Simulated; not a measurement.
# Ta5C: a trial structure relaxed, part 3 of 3

The task: take a trial cell of Ta5C to zero force and stress.

DFT PBE, scalar-relativistic, plane waves, PAW. Earlier steps stand in the parts before.

**4. Full relaxation**

The end of the coarse run is made exact in the group found at a tolerance of 0.06 Å and reduced to its primitive cell.

The input, input.yaml:

```yaml
crystal:
  lattice:
    - [5.1990423066, 0.0, 0.0]
    - [-2.5995211533, 4.5025027129, 0.0]
    - [0.0, 0.0, 5.0852460253]
  atoms:
    - { symbol: Ta, position: [0.6666666667, 0.3333333333, 0.0] }
    - { symbol: Ta, position: [0.5, 0.0, 0.5] }
    - { symbol: Ta, position: [0.5, 0.5, 0.5] }
    - { symbol: Ta, position: [0.0, 0.5, 0.5] }
    - { symbol: Ta, position: [0.3333333333, 0.6666666667, 0.0] }
    - { symbol: C, position: [0.0, 0.0, 0.0] }
basis:
  ecutwfc: 420
kpoints:
  mp_grid: { grid: [12, 12, 8] }
hamiltonian:
  xc: pbe
scf:
  occupations: { method: gaussian, width: 0.1 }
output:
  forces: true
  stress: true
  eigenvalues: true
relax:
  adjacent_minimum: "off"
  f_tol: 0.01
  max_steps: 80
  cell: { stress_tol: 0.05 }
```

On the command line:

```bash
dft run input.yaml --threads 1 --pin off --max-ram 2560MiB --backend cpu --events-out ev --progress --plain --runs-dir out
```

Output, shortened:

```text
Warning: RAYON_NUM_THREADS=1 ignored (pool sized by the plan → 1); use --threads N
[...]
Pseudopotentials: kind: paw
Pseudopotential: Ta, paw, valence charge 13, recommended cutoff 420 eV (normal), Ta.paw
Pseudopotential: C, paw, valence charge 4, recommended cutoff 420 eV (normal), C.paw
Functional definition: PBE
[...]
Crystal: 6 atoms, lattice volume = 119.039 Å³
[...]
  cell:  # Å, volume = 119.2147 Å³
    - [5.188156421677211, 1.6962355324793448e-35, 0.0]
    - [-2.5940782108386053, 4.493075259979834, 0.0]
    - [0.0, 0.0, 5.11414547192469]
  atoms:
    - { symbol: Ta, position: [0.6666666666666667, 0.33333333333333326, 0.0] }
    - { symbol: Ta, position: [0.5, -1.6337541353238197e-36, 0.5] }
    - { symbol: Ta, position: [0.5, 0.5, 0.5] }
    - { symbol: Ta, position: [0.0, 0.5, 0.5] }
    - { symbol: Ta, position: [0.33333333333333326, 0.6666666666666666, 0.0] }
    - { symbol: C, position: [4.418319633997815e-37, -2.5248927545913572e-36, 0.0] }
```

It took 5 min on 1 thread of Intel Xeon at 2.50GHz (Skylake/Cascade Lake), shared host; peak memory 0.63 GiB.

Relaxation path:

| step | E - E(step 1) (eV/cell) | largest force component (eV/Å) | pressure (GPa) | volume (Å³) |
| --- | --- | --- | --- | --- |
| 1 | 0.0000 | 0.0000 | 0.28 | 119.04 |
| 2 | 0.0009 | 0.0000 | -0.82 | 119.95 |
| 3 | -0.0010 | 0.0000 | -0.11 | 119.35 |
| 4 | -0.0013 | 0.0000 | 0.01 | 119.21 |
| 5 | -0.0014 | 0.0000 | 0.01 | 119.21 |

Step 1 is the start. Step 5 repeats the geometry before it on a plane-wave basis chosen anew for that cell, so its energy need not be comparable with the rows above. Step 2 was tried and not accepted.

|  | before | after | change |
| --- | --- | --- | --- |
| a (Å) | 5.199 | 5.188 | -0.2 % |
| b (Å) | 5.199 | 5.188 | -0.2 % |
| c (Å) | 5.085 | 5.114 | +0.6 % |
| volume (Å³/atom) | 19.84 | 19.87 | +0.1 % |
| shortest distance (Å) | 2.600 | 2.594 | -0.2 % |
| space group (0.01 Å) | P6/mmm | P6/mmm | same |

Forces and stress were held to the start's 24 operations: a distortion of lower symmetry was not tested.

**5. A further run, with the input changed**

The input, input.yaml:

```yaml
crystal:
  lattice:
    - [5.1881564217, 0.0, 0.0]
    - [-2.5940782108, 4.49307526, 0.0]
    - [0.0, 0.0, 5.1141454719]
  atoms:
    - { symbol: Ta, position: [0.6666666667, 0.3333333333, 0.0] }
    - { symbol: Ta, position: [0.5, 0.0, 0.5] }
    - { symbol: Ta, position: [0.5, 0.5, 0.5] }
    - { symbol: Ta, position: [0.0, 0.5, 0.5] }
    - { symbol: Ta, position: [0.3333333333, 0.6666666667, 0.0] }
    - { symbol: C, position: [0.0, 0.0, 0.0] }
basis:
  ecutwfc: "400 K"
kpoints:
  mp_grid: { grid: [12, 12, 8] }
hamiltonian:
  xc: pbe
scf:
  occupations: { method: gaussian, width: 0.1 }
  max_iter: 60
output:
  forces: true
  eigenvalues: true
  stress: true
```

On the command line:

```bash
dft run input.yaml --threads 1 --pin off --max-ram 2560MiB --backend cpu --events-out ev --progress --plain --runs-dir out
```

Output:

```text
Error: inconsistent input (basis.ecutwfc, kpoints): the smallest per-k basis holds n_pw = 0 plane waves (k-point 1, counted from 0 among those solved) but the deck needs at least 36 band(s) per channel, and no run solves more bands than the smallest per-k basis has plane waves; raise basis.ecutwfc until the smallest per-k basis, which caps the automatic band count, holds at least 36 plane waves
```

Run time: 0.22 s. Hardware: 1 thread of Intel Xeon at 2.50GHz (Skylake/Cascade Lake), shared host; peak memory 0.08 GiB.

**6. Diagnosis**

The program refused the input before any cycle. Its message: «inconsistent input (basis.ecutwfc, kpoints): the smallest per-k basis holds n_pw = 0 plane waves (k-point 1, counted from 0 among those solved) but the deck needs at least 36 band(s) per channel ...»

In the input, basis.ecutwfc is 400 K. A slip in the unit of the value. At this value the smallest basis holds 0 plane waves, fewer than the 36 bands to be solved.

The cure: set basis.ecutwfc to 420.

**7. Results**

The summary covers parts 1 to 3. Changes of volume or cell count from the first structure of part 1.

```
                              quantity                                                                       value
symmetry at the end (tolerance 0.05 Å)                                                space group P6/mmm (No. 191)
                     conventional cell  a = 5.188 Å, b = 5.188 Å, c = 5.114 Å, α = 90.00°, β = 90.00°, γ = 120.00°
                                volume                                                               19.87 Å³/atom
              energy over the elements                                                               +1.77 eV/atom
                       gap on the mesh                                                                none (metal)
```

**Reading.** The space group P6/mmm (No. 191) is kept, and the volume per atom grows by 25.6 % from the first guess. With a positive formation energy it can't be a ground state. No finished test with a distortion of lower symmetry is shown, so the end may be a saddle point. Spin-orbit coupling is left out for Ta.
